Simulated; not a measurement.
# SiMo3: normal modes and further scans, part 2 of 2

The task, for SiMo3: compute the harmonic modes and trace the energy along mode 4.

DFT PBE, scalar-relativistic, plane waves, PAW. Earlier steps stand in the parts before.

## (8) At x = 0.075 Å

input.yaml reads:

```yaml
crystal:
  lattice:
    - [4.9064535172, 0.0, 0.0]
    - [0.0, 4.9064535172, 0.0]
    - [0.0, 0.0, 4.9064535172]
  atoms:
    - { symbol: Si, position: [0.0, -0.0047082825, 0.0] }
    - { symbol: Si, position: [0.5, 0.4952917175, 0.5] }
    - { symbol: Mo, position: [0.25, -0.0069539272, 0.5] }
    - { symbol: Mo, position: [0.5, 0.7652859901, 0.0] }
    - { symbol: Mo, position: [0.75, -0.0069539272, 0.5] }
    - { symbol: Mo, position: [0.5, 0.2652859901, 0.0] }
    - { symbol: Mo, position: [0.0, 0.4930460728, 0.75] }
    - { symbol: Mo, position: [0.0, 0.4930460728, 0.25] }
basis:
  ecutwfc: 420
kpoints:
  mp_grid: { grid: [8, 8, 8] }
hamiltonian:
  xc: pbe
scf:
  occupations: { method: gaussian, width: 0.15 }
output:
  forces: true
  stress: true
  eigenvalues: true
```

Run with:

```
dft run input.yaml --threads 2 --pin off --max-ram 5120MiB --backend cpu --events-out ev --progress --plain --runs-dir out
```

What it wrote, cut to the lines that bear on the results:

```text
[...]
SCF converged after 6 iterations
Free energy (F): -31010.261385 eV
[...]
E sigma→0 (E₀):  -31010.236790 eV
Entropy (-TS):   -0.049189 eV (-6.149 meV/atom)
Fermi energy:    19.501063 eV
[...]
--- Forces (eV/Å), atoms counted from 1 ---
  atom   1  Si     0.00000000     0.04720032     0.00000000
  atom   2  Si    -0.00000000     0.04720032     0.00000000
  atom   3  Mo    -0.00400294     0.24267405     0.00000000
  atom   4  Mo    -0.00000000    -0.53255197     0.00000000
  atom   5  Mo     0.00400294     0.24267405     0.00000000
  atom   6  Mo     0.00000000    -0.53255197     0.00000000
  atom   7  Mo     0.00000000     0.24267405    -0.00400294
  atom   8  Mo     0.00000000     0.24267405     0.00400294
[...]
--- Stress (GPa, compression-positive) ---
        0.253984       0.000000       0.000000
        0.000000       0.199210       0.000000
        0.000000       0.000000       0.253984
  P = ⅓ Tr σ = 0.2357 GPa (2.357 kbar)
--- Band table (eV; the first three rows and the last of 75) ---
[...]
```

Run time: 55 s. Hardware: 2 threads of AMD EPYC, shared host; peak memory 0.66 GiB.

## (9) At x = 0.263 Å

input.yaml reads:

```yaml
crystal:
  lattice:
    - [4.9064535172, 0.0, 0.0]
    - [0.0, 4.9064535172, 0.0]
    - [0.0, 0.0, 4.9064535172]
  atoms:
    - { symbol: Si, position: [0.0, -0.0164789887, 0.0] }
    - { symbol: Si, position: [0.5, 0.4835210113, 0.5] }
    - { symbol: Mo, position: [0.25, -0.0243387454, 0.5] }
    - { symbol: Mo, position: [0.5, 0.8035009654, 0.0] }
    - { symbol: Mo, position: [0.75, -0.0243387454, 0.5] }
    - { symbol: Mo, position: [0.5, 0.3035009654, 0.0] }
    - { symbol: Mo, position: [0.0, 0.4756612546, 0.75] }
    - { symbol: Mo, position: [0.0, 0.4756612546, 0.25] }
basis:
  ecutwfc: 420
kpoints:
  mp_grid: { grid: [8, 8, 8] }
hamiltonian:
  xc: pbe
scf:
  occupations: { method: gaussian, width: 0.15 }
output:
  forces: true
  stress: true
  eigenvalues: true
```

Run with:

```
dft run input.yaml --threads 2 --pin off --max-ram 5120MiB --backend cpu --events-out ev --progress --plain --runs-dir out
```

What it wrote, cut to the lines that bear on the results:

```text
Warning: RAYON_NUM_THREADS=2 ignored (pool sized by the plan → 2); use --threads N
[...]
[... 4 set-up lines as earlier in the session ...]
[...]
Crystal: 8 atoms, lattice volume = 118.114 Å³
Basis set: ecut = 420 eV, 2325 PW (Γ), exchange–correlation on 72×72×72 points (8 copies of the dense FFT grid, shifted against one another)
Bands: 56, of which v1, the nominal top of the filled ones, is band 46 counted from 1 (45 counted from 0)
[... 2 set-up lines as earlier in the session ...]
k-points: 75 of 512 (time reversal used)
[...]
SCF converged after 6 iterations
Free energy (F): -31009.579555 eV
[...]
E sigma→0 (E₀):  -31009.554218 eV
Entropy (-TS):   -0.050673 eV (-6.334 meV/atom)
Fermi energy:    19.423193 eV
[...]
--- Forces (eV/Å), atoms counted from 1 ---
  atom   1  Si     0.00000000     0.19070299     0.00000000
  atom   2  Si    -0.00000000     0.19070299     0.00000000
  atom   3  Mo    -0.04050855     0.92790980     0.00000000
  atom   4  Mo    -0.00000000    -2.04652817     0.00000000
  atom   5  Mo     0.04050855     0.92790980     0.00000000
  atom   6  Mo     0.00000000    -2.04652817     0.00000000
  atom   7  Mo     0.00000000     0.92790980    -0.04050855
  atom   8  Mo     0.00000000     0.92790980     0.04050855
[...]
--- Stress (GPa, compression-positive) ---
        2.864464       0.000000       0.000000
        0.000000       1.661450       0.000000
        0.000000       0.000000       2.864464
  P = ⅓ Tr σ = 2.4635 GPa (24.635 kbar)
--- Band table (eV; the first three rows and the last of 75) ---
[...]
```

It took 43 s on 2 threads of AMD EPYC, shared host; peak memory 0.66 GiB.

## (10) x = 0.188 Å

input.yaml reads:

```yaml
crystal:
  lattice:
    - [4.9064535172, 0.0, 0.0]
    - [0.0, 4.9064535172, 0.0]
    - [0.0, 0.0, 4.9064535172]
  atoms:
    - { symbol: Si, position: [0.0, -0.0117707062, 0.0] }
    - { symbol: Si, position: [0.5, 0.4882292938, 0.5] }
    - { symbol: Mo, position: [0.25, -0.0173848181, 0.5] }
    - { symbol: Mo, position: [0.5, 0.7882149753, 0.0] }
    - { symbol: Mo, position: [0.75, -0.0173848181, 0.5] }
    - { symbol: Mo, position: [0.5, 0.2882149753, 0.0] }
    - { symbol: Mo, position: [0.0, 0.4826151819, 0.75] }
    - { symbol: Mo, position: [0.0, 0.4826151819, 0.25] }
basis:
  ecutwfc: 420
kpoints:
  mp_grid: { grid: [8, 8, 8] }
hamiltonian:
  xc: pbe
scf:
  occupations: { method: gaussian, width: 0.15 }
output:
  forces: true
  stress: true
  eigenvalues: true
```

Run with:

```
dft run input.yaml --threads 2 --pin off --max-ram 5120MiB --backend cpu --events-out ev --progress --plain --runs-dir out
```

What it wrote, cut to the lines that bear on the results:

```text
[...]
SCF converged after 6 iterations
Free energy (F): -31009.951997 eV
[...]
E sigma→0 (E₀):  -31009.927581 eV
Entropy (-TS):   -0.048832 eV (-6.104 meV/atom)
Fermi energy:    19.461927 eV
[...]
--- Forces (eV/Å), atoms counted from 1 ---
  atom   1  Si     0.00000000     0.12879737     0.00000000
  atom   2  Si    -0.00000000     0.12879737     0.00000000
  atom   3  Mo    -0.02151263     0.63642359     0.00000000
  atom   4  Mo    -0.00000000    -1.40165087     0.00000000
  atom   5  Mo     0.02151263     0.63642359     0.00000000
  atom   6  Mo     0.00000000    -1.40165087     0.00000000
  atom   7  Mo     0.00000000     0.63642359    -0.02151263
  atom   8  Mo     0.00000000     0.63642359     0.02151263
[...]
--- Stress (GPa, compression-positive) ---
        1.454748       0.000000       0.000000
        0.000000       0.992410       0.000000
        0.000000       0.000000       1.454748
  P = ⅓ Tr σ = 1.3006 GPa (13.006 kbar)
--- Band table (eV; the first three rows and the last of 75) ---
[...]
```

Wall time 51 s (2 threads of AMD EPYC, shared host); peak memory 0.66 GiB.

## (11) At x = 0.113 Å

input.yaml reads:

```yaml
crystal:
  lattice:
    - [4.9064535172, 0.0, 0.0]
    - [0.0, 4.9064535172, 0.0]
    - [0.0, 0.0, 4.9064535172]
  atoms:
    - { symbol: Si, position: [0.0, -0.0070624237, 0.0] }
    - { symbol: Si, position: [0.5, 0.4929375763, 0.5] }
    - { symbol: Mo, position: [0.25, -0.0104308909, 0.5] }
    - { symbol: Mo, position: [0.5, 0.7729289852, 0.0] }
    - { symbol: Mo, position: [0.75, -0.0104308909, 0.5] }
    - { symbol: Mo, position: [0.5, 0.2729289852, 0.0] }
    - { symbol: Mo, position: [0.0, 0.4895691091, 0.75] }
    - { symbol: Mo, position: [0.0, 0.4895691091, 0.25] }
basis:
  ecutwfc: 420
kpoints:
  mp_grid: { grid: [8, 8, 8] }
hamiltonian:
  xc: pbe
scf:
  occupations: { method: gaussian, width: 0.15 }
output:
  forces: true
  stress: true
  eigenvalues: true
  write_density: true
  write_potential: true
  elf: true
  volumetric_format: npy
```

Run with:

```
dft run input.yaml --threads 2 --pin off --max-ram 5120MiB --backend cpu --events-out ev --progress --plain --runs-dir out
```

What it wrote, cut to the lines that bear on the results:

```text
Warning: RAYON_NUM_THREADS=2 ignored (pool sized by the plan → 2); use --threads N
[...]
[... 4 set-up lines as earlier in the session ...]
[...]
Crystal: 8 atoms, lattice volume = 118.114 Å³
Basis set: ecut = 420 eV, 2325 PW (Γ), exchange–correlation on 72×72×72 points (8 copies of the dense FFT grid, shifted against one another)
Bands: 56, of which v1, the nominal top of the filled ones, is band 46 counted from 1 (45 counted from 0)
[... 2 set-up lines as earlier in the session ...]
k-points: 75 of 512 (time reversal used)
[...]
SCF converged after 6 iterations
Free energy (F): -31010.189202 eV
[...]
E sigma→0 (E₀):  -31010.164707 eV
Entropy (-TS):   -0.048991 eV (-6.124 meV/atom)
Fermi energy:    19.491679 eV
[...]
--- Forces (eV/Å), atoms counted from 1 ---
  atom   1  Si     0.00000000     0.07134677     0.00000000
  atom   2  Si    -0.00000000     0.07134677     0.00000000
  atom   3  Mo    -0.00988399     0.36653137     0.00000000
  atom   4  Mo    -0.00000000    -0.80441444     0.00000000
  atom   5  Mo     0.00988399     0.36653137     0.00000000
  atom   6  Mo     0.00000000    -0.80441444     0.00000000
  atom   7  Mo     0.00000000     0.36653137    -0.00988399
  atom   8  Mo     0.00000000     0.36653137     0.00988399
[...]
--- Stress (GPa, compression-positive) ---
        0.538264       0.000000       0.000000
        0.000000       0.407530       0.000000
        0.000000       0.000000       0.538264
  P = ⅓ Tr σ = 0.4947 GPa (4.947 kbar)
--- Band table (eV; the first three rows and the last of 75) ---
[...]
```

It took 71 s on 2 threads of AMD EPYC, shared host; peak memory 0.67 GiB.

Density in a lattice plane of the grid's cell (edges 4.91 and 4.91 Å, at 0.490 of the third edge), which holds Si and Mo.

Ten even steps from '0' (0.07 e/Å³) to '9' (6.55 e/Å³):
```
110000000000000000000001
332100000000000000000123
764210000000000000001246
997410000000000000001479
998520000000000000002589
997410000000000000001479
764210000000000000001246
332100000000000000000123
110000000000000000000001
000000000000000000000000
110000000000000000000001
332100000000000000000123
764210000000000000001246
997410000000000000001479
998520000000000000002589
997410000000000000001479
764210000000000000001246
332100000000000000000123
110000000000000000000001
000000000000100000000000
```
Columns run along the first of these edges and rows up along the second, over one cell in 24 and 20 even steps from the bottom left corner. Atoms in the plane (fractional): Si at (0.50, 0.50), Mo at (0.00, 0.75), Mo at (0.00, 0.25).

ELF in the same plane.

Ten even steps from '0' (0.18) to '9' (0.73):
```
332113442112221124431123
875201343211211234310257
998620233322222333202689
679951134444444443115997
259961025667776652016995
679940036788888763004997
999610147887778874101699
875200368752225786300257
432113688521112588631123
222235788411311488753222
432113688521112588631123
875200368752225786300257
999610147887778874101699
679940036788888763004997
259961025667776652016995
679951134444444443115997
998620233322222333202689
875201343211211234310257
332113442112221124431123
222234542112221124543222
```
Columns run along the first of these edges and rows up along the second, over one cell in 24 and 20 even steps from the bottom left corner. Atoms in the plane (fractional): Si at (0.50, 0.50), Mo at (0.00, 0.75), Mo at (0.00, 0.25).

Both are smooth fields of the valence electrons: close to the nuclei they are not physical.

The highest ELF values outside the cores: 0.70 in the shell around Si, 0.9 Å from Si; 0.70 beside Si, off the lines to its neighbours, 1.0 Å from Si; 0.48 between the atoms, 1.7 Å from Mo.

## (12) The scan collected

Collected from the runs (energy zero: the undisturbed cell):

| x (Å) | ΔE (meV/cell) | force along the mode (eV/Å) | pressure (GPa) |
| --- | --- | --- | --- |
| -0.300 | 978.0 | 6.818 | 3.2 |
| -0.150 | 232.3 | 3.154 | 0.8 |
| 0.000 | 0.0 | 0.000 | 0.0 |
| 0.075 | 57.6 | -1.536 | 0.2 |
| 0.113 | 129.8 | -2.320 | 0.5 |
| 0.188 | 367.0 | -4.041 | 1.3 |
| 0.225 | 535.8 | -4.964 | 1.8 |
| 0.263 | 739.5 | -5.899 | 2.5 |

Not run, since symmetry makes them alike: 0.300 repeats -0.300, -0.225 repeats 0.225, 0.150 repeats -0.150, -0.075 repeats 0.075. Energy, pressure and gap are the same there.

## (13) What came out

This closing draws on all 2 parts.

| quantity | value |
| --- | --- |
| modes | 24 from 0 to 326 cm⁻¹ |
| harmonic wavenumber of the mode (frozen normal mode) | 142 cm⁻¹ |
| the same from the force at an amplitude of 0.075 Å (frozen normal mode) | 142 cm⁻¹ |

**Reading.** Normal modes: the cell is stable against its own zone-centre modes, which says nothing of other wave vectors. Frozen normal mode: the force at the smallest amplitude gives 142 cm⁻¹ against 142 cm⁻¹ from the phonon run, so the curve is close to a parabola there. No sampled point lies below the undisturbed cell.
